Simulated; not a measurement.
LiRh: the effect of functional

The system is LiRh.

```xyz
2
Lattice="2.6523 0.0000 0.0000 -1.3262 2.2970 0.0000 0.0000 0.0000 4.3266" Properties=species:S:1:pos:R:3 pbc="T T T"
Rh    1.3262    0.7657    0.0000
Li    0.0000    0.0000    2.1633
```

The cell comes from a database or a generator and needn't be the stable form of this composition.

Alike in all runs:

* Program: an electronic-structure code
* Task: projected density of states
* Potentials or basis: built-in PAW
* k mesh: 7 × 7 × 4
* Occupations: fermi-dirac, width 0.05 eV
* Spin: no spin polarisation

```csv
functional,cutoff,pressure (GPa)
LDA,420 eV (not typed: the program's choice for these potentials),?
PBEsol,420 eV (not typed: the program's choice for these potentials),-2.4
r2SCAN,500 eV (not typed: the program's choice for these potentials),-0.6
HSE06,420 eV (not typed: the program's choice for these potentials),-2.0
PBE0,420 eV (not typed: the program's choice for these potentials),-2.2
r2SCAN0,500 eV (not typed: the program's choice for these potentials),-4.1
```

Problem. What does the run with functional LDA give?

Solution. Pressure -6.4 GPa.

Caveats: all runs use coarse meshes; the PAW data sets come from PBE, with cores solved anew for the run's functional, which leaves a small shift of forces and pressure; the density of states is complete only up to the lowest level of the last band computed; the thresholds are loose for stress (some runs).

Timing: 6 timed runs behind this (inputs of 2 atoms) took 1.7 to 27 s of wall time each (median 11 s), on 2 threads of AMD EPYC 7R43 (Zen 3). Launch command: `dft run input.yaml --threads 2 --pin off --max-ram 5632MiB --backend cpu --events-out ev --progress --plain --runs-dir out`. The hosts were shared with other jobs. The program was a development build.
